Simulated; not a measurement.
**CuS: biaxial against axial strain**

This session takes CuS and sets out to strain the cell in the xy plane and along z independently.

Program: an electronic-structure code. Level of theory: DFT PBEsol, scalar-relativistic, plane waves, PAW. These are calculated values, not measurements.

**1. The system as given**

The structure is cubic, space group Fm-3m (No. 225). The conventional cell has a = 4.880 Å, b = 4.880 Å, c = 4.880 Å, α = 90.00°, β = 90.00°, γ = 90.00°. Around Cu (site symmetry m-3m) lie 6 S at 2.44 Å. S (site symmetry m-3m) has 6 Cu at 2.44 Å as nearest neighbours.

Coordinates:

```cif
data_structure
_symmetry_space_group_name_H-M 'P 1'
_symmetry_Int_Tables_number 1
_cell_length_a 3.4505
_cell_length_b 3.4505
_cell_length_c 3.4505
_cell_angle_alpha 60.000
_cell_angle_beta 60.000
_cell_angle_gamma 60.000
_cell_volume 29.05
loop_
_atom_site_label
_atom_site_type_symbol
_atom_site_fract_x
_atom_site_fract_y
_atom_site_fract_z
_atom_site_occupancy
Cu1 Cu 0.00000 0.00000 0.00000 1
S1 S 0.50000 0.50000 0.50000 1
```

Source of the structure: the Materials Project (structure only).

**2. Quick check of gap, pressure and forces**

input.yaml reads:

```yaml
crystal:
  lattice:
    - [0.0, 2.439903, 2.439903]
    - [2.439903, 0.0, 2.439903]
    - [2.439903, 2.439903, 0.0]
  atoms:
    - { symbol: Cu, position: [0.0, 0.0, 0.0], spin: 1.0 }
    - { symbol: S, position: [0.5, 0.5, 0.5] }
basis:
  ecutwfc: 420
kpoints:
  mp_grid: { grid: [6, 6, 6] }
hamiltonian:
  xc: pbesol
scf:
  occupations: { method: gaussian, width: 0.1 }
  lower_state_search: "off"
output:
  forces: true
  stress: true
  eigenvalues: true
  populations: true
magnetization:
  spin_polarized: true
```

Standard output, shortened:

```text
[...]
SCF converged after 16 iterations
Magnetization: -0.0000 μB (12.5000 up, 12.5000 down)
Absolute magnetization: 0.0000 μB (∫|ρ↑−ρ↓|, with the PAW one-centre terms)
Spin contamination: 0.0000 ħ² per cell (⟨S²⟩ above its minimum at these occupations)
Per-site moments (μB) at R_I (Å): [(-3.02527107800988e-7, 1.0064599875), (1.139423992319331e-7, 1.0064599875)]
Free energy (F): -7473.913687 eV
[...]
E sigma→0 (E₀):  -7473.909686 eV
Entropy (-TS):   -0.008001 eV (-4.001 meV/atom)
Fermi energy:    11.201687 eV
[...]
--- Forces (eV/Å), atoms counted from 1 ---
  atom   1  Cu    -0.00000000     0.00000000     0.00000000
  atom   2  S      0.00000000    -0.00000000     0.00000000
[...]
--- Stress (GPa, compression-positive) ---
       -5.224789       0.000000       0.000000
        0.000000      -5.224789       0.000000
        0.000000       0.000000      -5.224789
  P = ⅓ Tr σ = -5.2248 GPa (-52.248 kbar)
--- Band table (eV; the first three rows and the last of 32) ---
  k-point 0 ↑: bands = ["-100.8939", "-58.4243", "-58.4243", "-58.4243", "-3.4752", "8.3907", "8.3907", "8.4389", "8.4389", "8.4389", "10.5251", "10.5251", "10.5251", "14.9903", "20.8976", "20.8976", "20.8976"]
[...]
--- Löwdin populations: 2 sites ---
  site symbol       q [e]    m [muB]
     0     Cu     18.2655    -0.0000
     1      S      6.5739    -0.0000
  spilling = 0.006427 (of n_electrons = 25.000000)
```

It took 2.3 s on 1 thread of an Arm CPU, shared host; peak memory 0.27 GiB.

By site:

```csv
atom,Löwdin electrons
Cu1,18.27
S2,6.57
```

The Löwdin counts miss 0.16 of the 25 electrons, which the atomic orbitals do not span, so they are no charges.

No relaxation comes first: the listed cell is the starting point.

**3. The reference: the undisturbed cell on the scan's mesh**

input.yaml reads:

```yaml
crystal:
  lattice:
    - [0.0, 2.439903, 2.439903]
    - [2.439903, 0.0, 2.439903]
    - [2.439903, 2.439903, 0.0]
  atoms:
    - { symbol: Cu, position: [0.0, 0.0, 0.0] }
    - { symbol: S, position: [0.5, 0.5, 0.5] }
basis:
  ecutwfc: 420
kpoints:
  mp_grid: { grid: [16, 16, 16] }
hamiltonian:
  xc: pbesol
scf:
  occupations: { method: gaussian, width: 0.15 }
output:
  forces: true
  stress: true
  eigenvalues: true
```

Standard output, shortened:

```text
Warning: RAYON_NUM_THREADS=1 ignored (pool sized by the plan → 1); use --threads N
[...]
Pseudopotentials: kind: paw
Pseudopotential: Cu, paw, valence charge 19, recommended cutoff 420 eV (normal), Cu.paw
Pseudopotential: S, paw, valence charge 6, recommended cutoff 420 eV (normal), S.paw
Functional definition: PBEsol
[...]
Crystal: 2 atoms, lattice volume = 29.050 Å³
Basis set: ecut = 420 eV, 537 PW (Γ), exchange–correlation on 48×48×48 points (8 copies of the dense FFT grid, shifted against one another)
Bands: 17, of which v1, the nominal top of the filled ones, is band 13 counted from 1 (12 counted from 0)
Symmetry: 48 space group operations
Space group: Fm-3m (ITA 225), of the structure as read, at distance tolerance 3.1e-5 Å
k-points: 145 of 4096
[...]
SCF iter   1: F=—  HF=-7473.961640 eV  |F-HF|=—  |Δ(HF+E_count)|=         —  Δρ=9.36e-3  dr2=1.56e-2  ethr=1.77e-3  ⟨swp⟩=5.0  Hψ=11858  notcnv=0
[...]
SCF iter   7: F=-7473.955788 eV  HF=-7473.955788 eV  |F-HF|=5.32e-8  |Δ(HF+E_count)|=   2.10e-8  Δρ=1.19e-5  dr2=3.83e-8  ethr=3.14e-10  ⟨swp⟩=4.5  Hψ=8867  notcnv=0
[...]
SCF converged after 7 iterations
Free energy (F): -7473.955788 eV
[...]
E sigma→0 (E₀):  -7473.951093 eV
Entropy (-TS):   -0.009391 eV (-4.695 meV/atom)
Fermi energy:    11.322461 eV
[...]
--- Forces (eV/Å), atoms counted from 1 ---
  atom   1  Cu    -0.00000000     0.00000000     0.00000000
  atom   2  S      0.00000000    -0.00000000    -0.00000000
[...]
--- Stress (GPa, compression-positive) ---
       -5.308327      -0.000000      -0.000000
        0.000000      -5.308327      -0.000000
       -0.000000       0.000000      -5.308327
  P = ⅓ Tr σ = -5.3083 GPa (-53.083 kbar)
--- Band table (eV; the first three rows and the last of 145) ---
  k-point 0: bands = ["-100.8857", "-58.4162", "-58.4162", "-58.4162", "-3.4748", "8.3970", "8.3970", "8.4460", "8.4460", "8.4460", "10.5253", "10.5253", "10.5253", "14.9918", "20.8986", "20.8986", "20.8986"]
[...]
```

Wall time 4.1 s (1 thread of an Arm CPU, shared host); peak memory 0.34 GiB.

Reference values: F = -7473.9558 eV; pressure -5.31 GPa; largest force 0.000 eV/Å; gap on the mesh none (metal).

**4. Setting up biaxial against axial strain**

The cell is strained by p along both x and y and by q along z, with fractional coordinates fixed.

**5. p = -0.050, q = -0.050**

Edit input.yaml of step 3 so:

```diff
@@ -2,5 +2,5 @@
   lattice:
-    - [0.0, 2.439903, 2.439903]
-    - [2.439903, 0.0, 2.439903]
-    - [2.439903, 2.439903, 0.0]
+    - [0.0, 2.31790785, 2.31790785]
+    - [2.31790785, 0.0, 2.31790785]
+    - [2.31790785, 2.31790785, 0.0]
   atoms:
```

Standard output, shortened:

```text
Warning: RAYON_NUM_THREADS=1 ignored (pool sized by the plan → 1); use --threads N
[...]
[... 4 set-up lines as earlier in the session ...]
[...]
Crystal: 2 atoms, lattice volume = 24.907 Å³
Basis set: ecut = 420 eV, 531 PW (Γ), exchange–correlation on 48×48×48 points (8 copies of the dense FFT grid, shifted against one another)
Bands: 17, of which v1, the nominal top of the filled ones, is band 13 counted from 1 (12 counted from 0)
[... 1 set-up line as earlier in the session ...]
Space group: Fm-3m (ITA 225), of the structure as read, at distance tolerance 2.9e-5 Å
k-points: 145 of 4096
[...]
SCF iter   1: F=—  HF=-7473.853437 eV  |F-HF|=—  |Δ(HF+E_count)|=         —  Δρ=1.37e-2  dr2=2.44e-2  ethr=1.77e-3  ⟨swp⟩=5.1  Hψ=12099  notcnv=0
[...]
SCF iter   7: F=-7473.845395 eV  HF=-7473.845395 eV  |F-HF|=4.66e-8  |Δ(HF+E_count)|=   6.61e-8  Δρ=1.60e-5  dr2=4.95e-8  ethr=3.33e-10  ⟨swp⟩=4.9  Hψ=9997  notcnv=0
[...]
SCF converged after 7 iterations
Free energy (F): -7473.845395 eV
[...]
E sigma→0 (E₀):  -7473.841787 eV
Entropy (-TS):   -0.007216 eV (-3.608 meV/atom)
Fermi energy:    14.322348 eV
[...]
--- Forces (eV/Å), atoms counted from 1 ---
  atom   1  Cu    -0.00000000     0.00000000     0.00000000
  atom   2  S      0.00000000     0.00000000    -0.00000000
[...]
--- Stress (GPa, compression-positive) ---
       16.992402      -0.000000       0.000000
       -0.000000      16.992402       0.000000
        0.000000      -0.000000      16.992402
  P = ⅓ Tr σ = 16.9924 GPa (169.924 kbar)
--- Band table (eV; the first three rows and the last of 145) ---
  k-point 0: bands = ["-98.4610", "-55.9916", "-55.9916", "-55.9916", "-1.8928", "10.6656", "10.6656", "10.7000", "10.7000", "10.7000", "13.4085", "13.4085", "13.4085", "19.4821", "23.9322", "23.9322", "23.9322"]
[...]
```

It took 4.2 s on 1 thread of an Arm CPU, shared host; peak memory 0.33 GiB.

**6. Point p = -0.050, q = 0.000**

Edit input.yaml of step 5 so:

```diff
@@ -2,4 +2,4 @@
   lattice:
-    - [0.0, 2.31790785, 2.31790785]
-    - [2.31790785, 0.0, 2.31790785]
+    - [0.0, 2.31790785, 2.439903]
+    - [2.31790785, 0.0, 2.439903]
     - [2.31790785, 2.31790785, 0.0]
```

Standard output, shortened:

```text
Warning: RAYON_NUM_THREADS=1 ignored (pool sized by the plan → 1); use --threads N
[...]
[... 4 set-up lines as earlier in the session ...]
[...]
Crystal: 2 atoms, lattice volume = 26.218 Å³
Basis set: ecut = 420 eV, 533 PW (Γ), exchange–correlation on 48×48×48 points (8 copies of the dense FFT grid, shifted against one another)
Bands: 17, of which v1, the nominal top of the filled ones, is band 13 counted from 1 (12 counted from 0)
Symmetry: 16 space group operations
Space group: I4/mmm (ITA 139), of the structure as read, at distance tolerance 3.0e-5 Å
k-points: 349 of 4096
[...]
SCF iter   1: F=—  HF=-7473.923111 eV  |F-HF|=—  |Δ(HF+E_count)|=         —  Δρ=1.22e-2  dr2=2.10e-2  ethr=1.77e-3  ⟨swp⟩=5.1  Hψ=29131  notcnv=0
[...]
SCF iter   7: F=-7473.915964 eV  HF=-7473.915964 eV  |F-HF|=1.71e-8  |Δ(HF+E_count)|=   6.68e-8  Δρ=1.29e-5  dr2=4.38e-8  ethr=2.40e-10  ⟨swp⟩=4.1  Hψ=19436  notcnv=0
[...]
SCF converged after 7 iterations
Free energy (F): -7473.915964 eV
[...]
E sigma→0 (E₀):  -7473.911220 eV
Entropy (-TS):   -0.009488 eV (-4.744 meV/atom)
Fermi energy:    13.266387 eV
[...]
--- Forces (eV/Å), atoms counted from 1 ---
  atom   1  Cu    -0.00000000     0.00000000     0.00000000
  atom   2  S      0.00000000     0.00000000     0.00000000
[...]
--- Stress (GPa, compression-positive) ---
       11.949550       0.000000       0.000000
        0.000000      11.949550       0.000000
        0.000000       0.000000       1.908272
  P = ⅓ Tr σ = 8.6025 GPa (86.025 kbar)
--- Band table (eV; the first three rows and the last of 349) ---
  k-point 0: bands = ["-99.3167", "-56.8750", "-56.8750", "-56.7914", "-2.4551", "9.7521", "9.8170", "9.9027", "9.9818", "9.9818", "12.2962", "12.2962", "12.5666", "17.9220", "22.6870", "22.9994", "22.9994"]
[...]
```

Wall time 9.1 s (1 thread of an Arm CPU, shared host); peak memory 0.41 GiB.

**7. p = -0.050, q = 0.050**

Edit input.yaml of step 6 so:

```diff
@@ -2,4 +2,4 @@
   lattice:
-    - [0.0, 2.31790785, 2.439903]
-    - [2.31790785, 0.0, 2.439903]
+    - [0.0, 2.31790785, 2.56189815]
+    - [2.31790785, 0.0, 2.56189815]
     - [2.31790785, 2.31790785, 0.0]
```

Standard output, shortened:

```text
Warning: RAYON_NUM_THREADS=1 ignored (pool sized by the plan → 1); use --threads N
[...]
[... 4 set-up lines as earlier in the session ...]
[...]
Crystal: 2 atoms, lattice volume = 27.529 Å³
Basis set: ecut = 420 eV, 549 PW (Γ), exchange–correlation on 48×48×48 points (8 copies of the dense FFT grid, shifted against one another)
Bands: 17, of which v1, the nominal top of the filled ones, is band 13 counted from 1 (12 counted from 0)
[... 2 set-up lines as earlier in the session ...]
k-points: 349 of 4096
[...]
SCF iter   1: F=—  HF=-7473.904198 eV  |F-HF|=—  |Δ(HF+E_count)|=         —  Δρ=1.15e-2  dr2=2.01e-2  ethr=1.77e-3  ⟨swp⟩=5.1  Hψ=28980  notcnv=0
[...]
SCF iter   7: F=-7473.897280 eV  HF=-7473.897280 eV  |F-HF|=2.03e-8  |Δ(HF+E_count)|=   5.03e-8  Δρ=1.54e-5  dr2=6.67e-8  ethr=2.14e-10  ⟨swp⟩=4.6  Hψ=22665  notcnv=0
[...]
SCF converged after 7 iterations
Free energy (F): -7473.897280 eV
[...]
E sigma→0 (E₀):  -7473.891180 eV
Entropy (-TS):   -0.012200 eV (-6.100 meV/atom)
Fermi energy:    12.286438 eV
[...]
--- Forces (eV/Å), atoms counted from 1 ---
  atom   1  Cu    -0.00000000     0.00000000     0.00000000
  atom   2  S      0.00000000     0.00000000    -0.00000000
[...]
--- Stress (GPa, compression-positive) ---
        7.744189       0.000000       0.000000
        0.000000       7.744189       0.000000
        0.000000      -0.000000      -5.524341
  P = ⅓ Tr σ = 3.3213 GPa (33.213 kbar)
--- Band table (eV; the first three rows and the last of 349) ---
  k-point 0: bands = ["-100.1191", "-57.7043", "-57.7043", "-57.5413", "-2.9943", "8.8717", "9.0104", "9.1698", "9.2902", "9.2902", "11.2910", "11.2910", "11.7389", "16.5695", "21.5670", "22.2057", "22.2057"]
[...]
```

It took 9.6 s on 1 thread of an Arm CPU, shared host; peak memory 0.41 GiB.

**8. p = 0.000, q = -0.050**

Edit input.yaml of step 7 so:

```diff
@@ -2,5 +2,5 @@
   lattice:
-    - [0.0, 2.31790785, 2.56189815]
-    - [2.31790785, 0.0, 2.56189815]
-    - [2.31790785, 2.31790785, 0.0]
+    - [0.0, 2.439903, 2.31790785]
+    - [2.439903, 0.0, 2.31790785]
+    - [2.439903, 2.439903, 0.0]
   atoms:
```

Standard output, shortened:

```text
[...]
SCF converged after 7 iterations
Free energy (F): -7473.954057 eV
[...]
E sigma→0 (E₀):  -7473.949069 eV
Entropy (-TS):   -0.009977 eV (-4.988 meV/atom)
Fermi energy:    12.271178 eV
[...]
--- Forces (eV/Å), atoms counted from 1 ---
  atom   1  Cu    -0.00000000     0.00000000     0.00000000
  atom   2  S      0.00000000    -0.00000000     0.00000000
[...]
--- Stress (GPa, compression-positive) ---
       -1.687274       0.000000       0.000000
        0.000000      -1.687274       0.000000
        0.000000       0.000000       6.936159
  P = ⅓ Tr σ = 1.1872 GPa (11.872 kbar)
--- Band table (eV; the first three rows and the last of 349) ---
  k-point 0: bands = ["-100.1244", "-57.7110", "-57.6267", "-57.6267", "-2.9814", "9.0535", "9.0856", "9.0856", "9.1552", "9.2925", "11.2141", "11.5342", "11.5342", "16.4278", "21.7861", "21.7861", "22.0815"]
[...]
```

Run time: 9.2 s. Hardware: 1 thread of an Arm CPU, shared host; peak memory 0.41 GiB.

**9. Point p = 0.000, q = 0.050**

Edit input.yaml of step 8 so:

```diff
@@ -2,4 +2,4 @@
   lattice:
-    - [0.0, 2.439903, 2.31790785]
-    - [2.439903, 0.0, 2.31790785]
+    - [0.0, 2.439903, 2.56189815]
+    - [2.439903, 0.0, 2.56189815]
     - [2.439903, 2.439903, 0.0]
```

Standard output, shortened:

```text
[...]
SCF converged after 7 iterations
Free energy (F): -7473.876642 eV
[...]
E sigma→0 (E₀):  -7473.870896 eV
Entropy (-TS):   -0.011491 eV (-5.746 meV/atom)
Fermi energy:    10.452812 eV
[...]
--- Forces (eV/Å), atoms counted from 1 ---
  atom   1  Cu    -0.00000000    -0.00000000     0.00000000
  atom   2  S      0.00000000     0.00000000    -0.00000000
[...]
--- Stress (GPa, compression-positive) ---
       -8.006959       0.000000       0.000000
        0.000000      -8.006959       0.000000
        0.000000       0.000000     -11.318330
  P = ⅓ Tr σ = -9.1107 GPa (-91.107 kbar)
--- Band table (eV; the first three rows and the last of 349) ---
  k-point 0: bands = ["-101.6019", "-59.1563", "-59.1563", "-59.0866", "-3.9494", "7.6598", "7.6785", "7.7534", "7.8264", "7.8264", "9.6123", "9.6123", "9.8576", "13.7557", "19.8387", "20.1440", "20.1440"]
[...]
```

It took 9.7 s on 1 thread of an Arm CPU, shared host; peak memory 0.43 GiB.

**10. p = 0.050, q = -0.050**

Edit input.yaml of step 9 so:

```diff
@@ -2,5 +2,5 @@
   lattice:
-    - [0.0, 2.439903, 2.56189815]
-    - [2.439903, 0.0, 2.56189815]
-    - [2.439903, 2.439903, 0.0]
+    - [0.0, 2.56189815, 2.31790785]
+    - [2.56189815, 0.0, 2.31790785]
+    - [2.56189815, 2.56189815, 0.0]
   atoms:
```

Standard output, shortened:

```text
Warning: RAYON_NUM_THREADS=1 ignored (pool sized by the plan → 1); use --threads N
[...]
[... 4 set-up lines as earlier in the session ...]
[...]
Crystal: 2 atoms, lattice volume = 30.426 Å³
Basis set: ecut = 420 eV, 603 PW (Γ), exchange–correlation on 48×48×50 points (8 copies of the dense FFT grid, shifted against one another)
Bands: 17, of which v1, the nominal top of the filled ones, is band 13 counted from 1 (12 counted from 0)
[... 1 set-up line as earlier in the session ...]
Space group: I4/mmm (ITA 139), of the structure as read, at distance tolerance 3.1e-5 Å
k-points: 349 of 4096
[...]
SCF iter   1: F=—  HF=-7473.841029 eV  |F-HF|=—  |Δ(HF+E_count)|=         —  Δρ=9.49e-3  dr2=1.66e-2  ethr=1.77e-3  ⟨swp⟩=4.9  Hψ=28445  notcnv=0
[...]
SCF iter   7: F=-7473.835148 eV  HF=-7473.835149 eV  |F-HF|=5.72e-8  |Δ(HF+E_count)|=   5.69e-8  Δρ=1.54e-5  dr2=7.40e-8  ethr=4.00e-10  ⟨swp⟩=4.8  Hψ=22438  notcnv=0
[...]
SCF converged after 7 iterations
Free energy (F): -7473.835148 eV
[...]
E sigma→0 (E₀):  -7473.828770 eV
Entropy (-TS):   -0.012758 eV (-6.379 meV/atom)
Fermi energy:    10.481469 eV
[...]
--- Forces (eV/Å), atoms counted from 1 ---
  atom   1  Cu    -0.00000000     0.00000000     0.00000000
  atom   2  S      0.00000000     0.00000000    -0.00000000
[...]
--- Stress (GPa, compression-positive) ---
      -10.536642       0.000000       0.000000
        0.000000     -10.536642       0.000000
        0.000000       0.000000      -0.871819
  P = ⅓ Tr σ = -7.3150 GPa (-73.150 kbar)
--- Band table (eV; the first three rows and the last of 349) ---
  k-point 0: bands = ["-101.5997", "-59.2363", "-59.0788", "-59.0788", "-3.9622", "7.5979", "7.6524", "7.6524", "7.7994", "7.9909", "9.2944", "9.9196", "9.9196", "13.9008", "19.9579", "19.9579", "20.5287"]
[...]
```

It took 8.8 s on 1 thread of an Arm CPU, shared host; peak memory 0.42 GiB.

**11. p = 0.050, q = 0.000**

Edit input.yaml of step 10 so:

```diff
@@ -2,4 +2,4 @@
   lattice:
-    - [0.0, 2.56189815, 2.31790785]
-    - [2.56189815, 0.0, 2.31790785]
+    - [0.0, 2.56189815, 2.439903]
+    - [2.56189815, 0.0, 2.439903]
     - [2.56189815, 2.56189815, 0.0]
```

Standard output, shortened:

```text
[...]
SCF converged after 7 iterations
Free energy (F): -7473.771776 eV
[...]
E sigma→0 (E₀):  -7473.765601 eV
Entropy (-TS):   -0.012349 eV (-6.174 meV/atom)
Fermi energy:    9.632720 eV
[...]
--- Forces (eV/Å), atoms counted from 1 ---
  atom   1  Cu    -0.00000000     0.00000000     0.00000000
  atom   2  S      0.00000000     0.00000000     0.00000000
[...]
--- Stress (GPa, compression-positive) ---
      -13.294545       0.000000       0.000000
        0.000000     -13.294545       0.000000
        0.000000       0.000000     -10.691844
  P = ⅓ Tr σ = -12.4270 GPa (-124.270 kbar)
--- Band table (eV; the first three rows and the last of 349) ---
  k-point 0: bands = ["-102.2799", "-59.8589", "-59.7885", "-59.7885", "-4.3958", "7.0317", "7.0807", "7.0807", "7.1165", "7.2316", "8.7235", "9.0082", "9.0082", "12.5697", "19.1088", "19.1088", "19.3989"]
[...]
```

It took 9.9 s on 1 thread of an Arm CPU, shared host; peak memory 0.43 GiB.

**12. At p = 0.050, q = 0.050**

Edit input.yaml of step 11 so:

```diff
@@ -2,4 +2,4 @@
   lattice:
-    - [0.0, 2.56189815, 2.439903]
-    - [2.56189815, 0.0, 2.439903]
+    - [0.0, 2.56189815, 2.56189815]
+    - [2.56189815, 0.0, 2.56189815]
     - [2.56189815, 2.56189815, 0.0]
```

Standard output, shortened:

```text
[...]
SCF converged after 7 iterations
Free energy (F): -7473.638727 eV
[...]
E sigma→0 (E₀):  -7473.632364 eV
Entropy (-TS):   -0.012726 eV (-6.363 meV/atom)
Fermi energy:    8.852878 eV
[...]
--- Forces (eV/Å), atoms counted from 1 ---
  atom   1  Cu    -0.00000000     0.00000000     0.00000000
  atom   2  S      0.00000000    -0.00000000     0.00000000
[...]
--- Stress (GPa, compression-positive) ---
      -15.268075       0.000000       0.000000
        0.000000     -15.268075      -0.000000
       -0.000000       0.000000     -15.268075
  P = ⅓ Tr σ = -15.2681 GPa (-152.681 kbar)
--- Band table (eV; the first three rows and the last of 145) ---
  k-point 0: bands = ["-102.9207", "-60.4539", "-60.4539", "-60.4539", "-4.8162", "6.4697", "6.4697", "6.5251", "6.5251", "6.5251", "8.1785", "8.1785", "8.1785", "11.4295", "18.3884", "18.3884", "18.3884"]
[...]
```

Run time: 4.1 s. Hardware: 1 thread of an Arm CPU, shared host; peak memory 0.35 GiB.

**13. p = -0.050, q = -0.025**

Edit input.yaml of step 12 so:

```diff
@@ -2,5 +2,5 @@
   lattice:
-    - [0.0, 2.56189815, 2.56189815]
-    - [2.56189815, 0.0, 2.56189815]
-    - [2.56189815, 2.56189815, 0.0]
+    - [0.0, 2.31790785, 2.378905425]
+    - [2.31790785, 0.0, 2.378905425]
+    - [2.31790785, 2.31790785, 0.0]
   atoms:
```

Standard output, shortened:

```text
[...]
SCF converged after 7 iterations
Free energy (F): -7473.896009 eV
[...]
E sigma→0 (E₀):  -7473.891949 eV
Entropy (-TS):   -0.008120 eV (-4.060 meV/atom)
Fermi energy:    13.782148 eV
[...]
--- Forces (eV/Å), atoms counted from 1 ---
  atom   1  Cu    -0.00000000     0.00000000    -0.00000000
  atom   2  S      0.00000000     0.00000000     0.00000000
[...]
--- Stress (GPa, compression-positive) ---
       14.355928       0.000000       0.000000
        0.000000      14.355928       0.000000
        0.000000       0.000000       8.209553
  P = ⅓ Tr σ = 12.3071 GPa (123.071 kbar)
--- Band table (eV; the first three rows and the last of 349) ---
  k-point 0: bands = ["-98.8954", "-56.4398", "-56.4398", "-56.3978", "-2.1772", "10.2177", "10.2365", "10.2812", "10.3379", "10.3379", "12.8381", "12.8381", "12.9840", "18.6735", "23.2928", "23.4464", "23.4464"]
[...]
```

Run time: 9 s. Hardware: 1 thread of an Arm CPU, shared host; peak memory 0.41 GiB.

(Part 1 of 2 ends here.)
